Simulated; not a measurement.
# GaH₂ (doublet): wave-function methods side by side at distance Ga1–H2 = 5.308 Å, aug-cc-pVDZ

Aim: climb from Hartree-Fock through coupled cluster and multireference methods for GaH₂ (doublet) at one geometry and basis, and see what each rung misses.

Method: aug-cc-pVDZ, core rule «outside noble gas», up to 14 orbitals frozen; program: unnamed code, Gaussian basis.

Plan: UHF; CCSD(T) on ROHF; CCSD(T) on UHF; BCCD(T) on ROHF; CISD; CCSDT(Q) on ROHF; CCSDT(Q) on UHF; CASSCF and MRCISD+Q, 3 electrons in 3 orbitals; CASSCF and NEVPT2, 3 electrons in 3 orbitals; CASSCF and MRCISD+Q, 5 electrons in 6 orbitals; CASSCF and NEVPT2, 5 electrons in 6 orbitals; Full CI.

17 further runs of the same task are left out: 5 for a known fault of the program, 10 that didn't finish, 2 set aside as unsound or not needed.

## (1) The geometry

The geometry derives from a PBE0/def2-TZVP stationary point (not a proven minimum). One bond is set to the value named and the two fragments are kept rigid. No spin-orbit coupling is included. The filled d shell of Ga may be among the frozen orbitals whatever the setting's name suggests; the logs give the count.

3 atoms, charge 0, spin multiplicity 2.

Atoms are counted from 1 here; the program's logs count them from 0.

Bond lengths: Ga1–H3 1.593 Å.

Geometry (Å):

```xyz
3
charge 0, multiplicity 2
Ga    0.00000   -0.04814    0.04530
H     0.00000    2.58718   -4.56229
H     0.00000    0.74293    1.42842
```

In the tables R marks a restricted open-shell determinant and U an unrestricted one; 'pair' is the active space of 3 electrons in 3 orbitals; 'valence' is the active space of 5 electrons in 6 orbitals; energies count from the table's Hartree-Fock row.

## (2) UHF

The input, in.yaml:

```yaml
crystal:
  periodic: [false, false, false]
  atoms:
    - {symbol: Ga, position_ang: [0.000000, -0.048141, 0.045304]}
    - {symbol: H, position_ang: [0.000000, 2.587183, -4.562290]}
    - {symbol: H, position_ang: [0.000000, 0.742933, 1.428416]}
basis:
  gaussian: {orbitals: aug-cc-pVDZ}
magnetization: {spin_polarized: true, initial_magnetization: 1}
hamiltonian: {xc: hf}
output: {orbitals: {seedname: orbitals}}
```

Command:

```sh
> dft run in.yaml --threads 1 --pin off --events-out ev --progress --plain --max-ram 2393MiB
```

Output:

```text
Functional definition: HF
  name "HF"
  cite "Fock, Z. Phys. 61, 126 (1930) doi:10.1007/BF01340294"
  parent pbe
  exchange = exact_x
  correlation = 0
576 factors; integrals over basis functions are off by at most 5.3e-4 eV
mean field evaluation 1: about -52358.4688 eV, gradient 8.1e0 eV
mean field evaluation 2: about -52358.4693 eV, gradient 8.1e0 eV
mean field evaluation 4: about -52361.7354 eV, gradient 2.8e0 eV
mean field evaluation 8: about -52361.9250 eV, gradient 3.6e-3 eV
mean field evaluation 16: about -52361.9250 eV, gradient 9.1e-6 eV
mean field evaluation 32: about -52360.0912 eV, gradient 5.5e0 eV
mean field evaluation 64: about -52361.9076 eV, gradient 2.7e-1 eV
mean field evaluation 96: about -52361.9156 eV, gradient 1.5e-1 eV
mean field evaluation 128: about -52361.9250 eV, gradient 6.0e-4 eV
mean field -52361.92504341 eV, -1924.2652531579 hartree, gradient 9.0e-6 eV, S^2 0.750477; 1 other end points of the search recorded, 0 dependent functions left out
reference -52361.92504341 eV, -1924.2652531579 hartree; 17, 16 occupied and 37, 38 virtual orbitals, 576 factors
Total energy: -52361.92504341 eV, -1924.2652531579 hartree
```

It took 1.2 s on 1 thread of AMD EPYC 9R45, shared host.

From the report: ⟨S²⟩ of the determinant 0.750 (pure doublet: 0.75).

## (3) CCSD(T) on ROHF

Edit in.yaml of step 2 so:

```diff
@@ -8,4 +8,3 @@
   gaussian: {orbitals: aug-cc-pVDZ}
-magnetization: {spin_polarized: true, initial_magnetization: 1}
-hamiltonian: {xc: hf}
-output: {orbitals: {seedname: orbitals}}
+magnetization: {spin_polarized: false, initial_magnetization: 1}
+correlation: {method: ccsd_t, electrons: outside_noble_gas}
```

Launched as before.

Output (excerpt; [...] marks lines left out):

```text
Functional definition: HF
  name "HF"
  cite "Fock, Z. Phys. 61, 126 (1930) doi:10.1007/BF01340294"
  parent pbe
[...]
576 factors; integrals over basis functions are off by at most 5.3e-4 eV
[...]
mean field -52361.92501745 eV, -1924.2652522037 hartree, gradient 1.4e-6 eV, S^2 0.750000; 4 other end points of the search recorded, 0 dependent functions left out
[...]
determinant -52361.92501745 eV, -1924.2652522037 hartree, with singles and doubles -52363.90983988 eV, -1924.3381930828 hartree
determinant -52355.03403540 eV, -1924.0120132843 hartree, with singles and doubles -52357.28697199 eV, -1924.0948071771 hartree
14 core orbitals not correlated: weight in the atoms' cores, before any rotation towards them, 0.999 or more for the frozen orbitals, at most 0.001 for the correlated occupied ones
reference -52361.92501745 eV, -1924.2652522037 hartree; 3, 2 occupied and 37, 38 virtual orbitals, 576 factors
second order -1.41616654 eV of doubles, -0.00001397 eV of singles
cycle   1  -1.96948676 eV  change   -3.2e-2 eV  update   1.3e-2
[...]
cycle  11  -1.97309943 eV  change   -1.8e-6 eV  update   4.3e-6
perturbative correction -0.02627386 eV, -0.0009655464 hartree
Total energy: -52363.92439074 eV, -1924.3387278168 hartree
```

It took 2.6 s on 1 thread of AMD EPYC 9R45, shared host.

From the report: correlation -1.9994 eV; T1 0.010; largest double amplitude 0.04.

## (4) CCSD(T) on UHF

Edit in.yaml of step 3 so:

```diff
@@ -8,3 +8,3 @@
   gaussian: {orbitals: aug-cc-pVDZ}
-magnetization: {spin_polarized: false, initial_magnetization: 1}
+magnetization: {spin_polarized: true, initial_magnetization: 1}
 correlation: {method: ccsd_t, electrons: outside_noble_gas}
```

The command is unchanged.

Output (excerpt; [...] marks lines left out):

```text
Functional definition: HF
  name "HF"
  cite "Fock, Z. Phys. 61, 126 (1930) doi:10.1007/BF01340294"
  parent pbe
[...]
576 factors; integrals over basis functions are off by at most 5.3e-4 eV
[...]
mean field -52361.92504342 eV, -1924.2652531580 hartree, gradient 1.1e-6 eV, S^2 0.750470; 18 other end points of the search recorded, 0 dependent functions left out
determinant -52361.92504342 eV, -1924.2652531580 hartree, with singles and doubles -52363.91192616 eV, -1924.3382697520 hartree
determinant -52360.55717740 eV, -1924.2149850092 hartree, with singles and doubles -52361.93372349 eV, -1924.2655721450 hartree
determinant -52360.55641287 eV, -1924.2149569131 hartree, with singles and doubles -52361.93210334 eV, -1924.2655126055 hartree
determinant -52359.90597436 eV, -1924.1910537387 hartree, with singles and doubles -52361.55256968 eV, -1924.2515650007 hartree
determinant -52359.90525134 eV, -1924.1910271683 hartree, with singles and doubles -52361.54817138 eV, -1924.2514033661 hartree
determinant -52359.90496143 eV, -1924.1910165143 hartree, with singles and doubles -52361.55070203 eV, -1924.2514963659 hartree
determinant -52359.90306854 eV, -1924.1909469517 hartree, with singles and doubles -52361.54620305 eV, -1924.2513310314 hartree
14 core orbitals not correlated: weight in the atoms' cores, before any rotation towards them, 0.999 or more for the frozen orbitals, at most 0.001 for the correlated occupied ones
reference -52361.92504342 eV, -1924.2652531580 hartree; 3, 2 occupied and 37, 38 virtual orbitals, 576 factors
second order -1.41587166 eV of doubles, -0.00000000 eV of singles
cycle   1  -1.97165866 eV  change   -3.3e-2 eV  update   1.2e-2
[...]
cycle  10  -1.97306461 eV  change    1.6e-6 eV  update   4.9e-6
perturbative correction -0.02627637 eV, -0.0009656387 hartree
Total energy: -52363.92438439 eV, -1924.3387275838 hartree
```

Wall time 5.5 s (1 thread of AMD EPYC 9R45, shared host).

From the report: ⟨S²⟩ of the determinant 0.750 (pure doublet: 0.75); correlation -1.9993 eV; T1 0.011; largest double amplitude 0.04.

## (5) BCCD(T) on ROHF

Edit in.yaml of step 4 so:

```diff
@@ -8,3 +8,3 @@
   gaussian: {orbitals: aug-cc-pVDZ}
-magnetization: {spin_polarized: true, initial_magnetization: 1}
-correlation: {method: ccsd_t, electrons: outside_noble_gas}
+magnetization: {spin_polarized: false, initial_magnetization: 1}
+correlation: {method: bccd_t, electrons: outside_noble_gas}
```

Launched as before.

Output (excerpt; [...] marks lines left out):

```text
Functional definition: HF
  name "HF"
  cite "Fock, Z. Phys. 61, 126 (1930) doi:10.1007/BF01340294"
  parent pbe
[...]
576 factors; integrals over basis functions are off by at most 5.3e-4 eV
[...]
mean field -52361.92501745 eV, -1924.2652522037 hartree, gradient 1.4e-6 eV, S^2 0.750000; 4 other end points of the search recorded, 0 dependent functions left out
[...]
determinant -52361.92501745 eV, -1924.2652522037 hartree, with singles and doubles -52363.90983988 eV, -1924.3381930828 hartree
determinant -52355.03403540 eV, -1924.0120132843 hartree, with singles and doubles -52357.28697199 eV, -1924.0948071771 hartree
14 core orbitals not correlated: weight in the atoms' cores, before any rotation towards them, 0.999 or more for the frozen orbitals, at most 0.001 for the correlated occupied ones
reference -52361.92501745 eV, -1924.2652522037 hartree; 3, 2 occupied and 37, 38 virtual orbitals, 576 factors
second order -1.41616654 eV of doubles, -0.00001397 eV of singles
cycle   1  -1.96967515 eV  change   -3.2e-2 eV  update   1.3e-2
[...]
cycle  11  -1.97242419 eV  change   -1.3e-6 eV  update   4.3e-6
perturbative correction -0.02691593 eV, -0.0009891420 hartree
Total energy: -52363.92435756 eV, -1924.3387265976 hartree
```

Wall time 2.9 s (1 thread of AMD EPYC 9R45, shared host).

From the report: correlation -1.9993 eV; largest double amplitude 0.04.

## (6) CISD

Edit in.yaml of step 5 so:

```diff
@@ -9,2 +9,2 @@
 magnetization: {spin_polarized: false, initial_magnetization: 1}
-correlation: {method: bccd_t, electrons: outside_noble_gas}
+correlation: {active_space: {ras: {orbitals: [2, 1, 37], electrons: 5, max_holes: 2, max_particles: 2}, fixed_orbitals: true}}
```

Launched as before.

Output:

```text
Functional definition: HF
  name "HF"
  cite "Fock, Z. Phys. 61, 126 (1930) doi:10.1007/BF01340294"
  parent pbe
  exchange = exact_x
  correlation = 0
576 factors; integrals over basis functions are off by at most 5.3e-4 eV
mean field evaluation 1: about -52357.2038 eV, gradient 9.6e0 eV
mean field evaluation 2: about -52357.2043 eV, gradient 9.6e0 eV
mean field evaluation 4: about -52361.5116 eV, gradient 5.4e0 eV
mean field evaluation 8: about -52361.9244 eV, gradient 1.9e-1 eV
mean field evaluation 16: about -52354.9847 eV, gradient 3.5e0 eV
mean field evaluation 32: about -52359.2710 eV, gradient 1.0e1 eV
mean field -52361.92501745 eV, -1924.2652522037 hartree, gradient 1.4e-6 eV, S^2 0.750000; 4 other end points of the search recorded, 0 dependent functions left out
reference -52361.92501745 eV, -1924.2652522037 hartree; 17, 16 occupied and 37, 38 virtual orbitals, 576 factors
state -52363.84517565 eV, -1924.3358167160 hartree
Total energy: -52363.84517565 eV, -1924.3358167160 hartree
```

It took 1.1 s on 1 thread of AMD EPYC 9R45, shared host.

From the report: 8,934 determinants.

## (7) CCSDT(Q) on ROHF

Edit in.yaml of step 6 so:

```diff
@@ -9,2 +9,2 @@
 magnetization: {spin_polarized: false, initial_magnetization: 1}
-correlation: {active_space: {ras: {orbitals: [2, 1, 37], electrons: 5, max_holes: 2, max_particles: 2}, fixed_orbitals: true}}
+correlation: {method: ccsdt_q, electrons: outside_noble_gas}
```

Same command.

Output (excerpt; [...] marks lines left out):

```text
Functional definition: HF
  name "HF"
  cite "Fock, Z. Phys. 61, 126 (1930) doi:10.1007/BF01340294"
  parent pbe
[...]
939 factors; integrals over basis functions are off by at most 2.6e-7 eV
[...]
mean field -52361.92505746 eV, -1924.2652536741 hartree, gradient 1.2e-6 eV, S^2 0.750000; 4 other end points of the search recorded, 0 dependent functions left out
[...]
determinant -52361.92505746 eV, -1924.2652536741 hartree, with singles and doubles -52363.90988654 eV, -1924.3381947976 hartree
determinant -52355.03406540 eV, -1924.0120143866 hartree, with singles and doubles -52357.28700689 eV, -1924.0948084594 hartree
14 core orbitals not correlated: weight in the atoms' cores, before any rotation towards them, 0.999 or more for the frozen orbitals, at most 0.001 for the correlated occupied ones
reference -52361.92505746 eV, -1924.2652536741 hartree; 3, 2 occupied and 37, 38 virtual orbitals, 939 factors
second order -1.41617289 eV of doubles, -0.00001397 eV of singles
cycle   1  -1.78146789 eV  change   -3.7e-1 eV  update   6.3e-2
[...]
cycle  18  -2.00772867 eV  change   -2.9e-7 eV  update   4.6e-7
perturbative correction -0.00085289 eV, -0.0000313430 hartree
Total energy: -52363.93363901 eV, -1924.3390676846 hartree
```

Wall time 7.5 s (1 thread of AMD EPYC 9R45, shared host).

From the report: correlation -2.0086 eV; T1 0.010; largest double amplitude 0.04.

## (8) CCSDT(Q) on UHF

Edit in.yaml of step 7 so:

```diff
@@ -8,3 +8,3 @@
   gaussian: {orbitals: aug-cc-pVDZ}
-magnetization: {spin_polarized: false, initial_magnetization: 1}
+magnetization: {spin_polarized: true, initial_magnetization: 1}
 correlation: {method: ccsdt_q, electrons: outside_noble_gas}
```

Same command.

Output (excerpt; [...] marks lines left out):

```text
Functional definition: HF
  name "HF"
  cite "Fock, Z. Phys. 61, 126 (1930) doi:10.1007/BF01340294"
  parent pbe
[...]
939 factors; integrals over basis functions are off by at most 2.6e-7 eV
[...]
mean field -52361.92508342 eV, -1924.2652546279 hartree, gradient 1.1e-6 eV, S^2 0.750470; 18 other end points of the search recorded, 0 dependent functions left out
determinant -52361.92508342 eV, -1924.2652546279 hartree, with singles and doubles -52363.91197256 eV, -1924.3382714573 hartree
determinant -52360.55721640 eV, -1924.2149864423 hartree, with singles and doubles -52361.93376571 eV, -1924.2655736965 hartree
determinant -52360.55645152 eV, -1924.2149583334 hartree, with singles and doubles -52361.93214597 eV, -1924.2655141720 hartree
determinant -52359.90601436 eV, -1924.1910552086 hartree, with singles and doubles -52361.55261826 eV, -1924.2515667860 hartree
determinant -52359.90529111 eV, -1924.1910286297 hartree, with singles and doubles -52361.54821518 eV, -1924.2514049757 hartree
determinant -52359.90500081 eV, -1924.1910179613 hartree, with singles and doubles -52361.55074723 eV, -1924.2514980270 hartree
determinant -52359.90310955 eV, -1924.1909484590 hartree, with singles and doubles -52361.54624718 eV, -1924.2513326531 hartree
14 core orbitals not correlated: weight in the atoms' cores, before any rotation towards them, 0.999 or more for the frozen orbitals, at most 0.001 for the correlated occupied ones
reference -52361.92508342 eV, -1924.2652546279 hartree; 3, 2 occupied and 37, 38 virtual orbitals, 939 factors
second order -1.41587843 eV of doubles, -0.00000000 eV of singles
cycle   1  -1.78111046 eV  change   -3.7e-1 eV  update   6.3e-2
[...]
cycle  19  -2.00769664 eV  change   -1.1e-7 eV  update   3.3e-7
perturbative correction -0.00085777 eV, -0.0000315225 hartree
Total energy: -52363.93363783 eV, -1924.3390676412 hartree
```

Wall time 11 s (1 thread of AMD EPYC 9R45, shared host).

From the report: ⟨S²⟩ of the determinant 0.750 (pure doublet: 0.75); correlation -2.0086 eV; T1 0.011; largest double amplitude 0.04.

(Continued in part 2 of 2.)
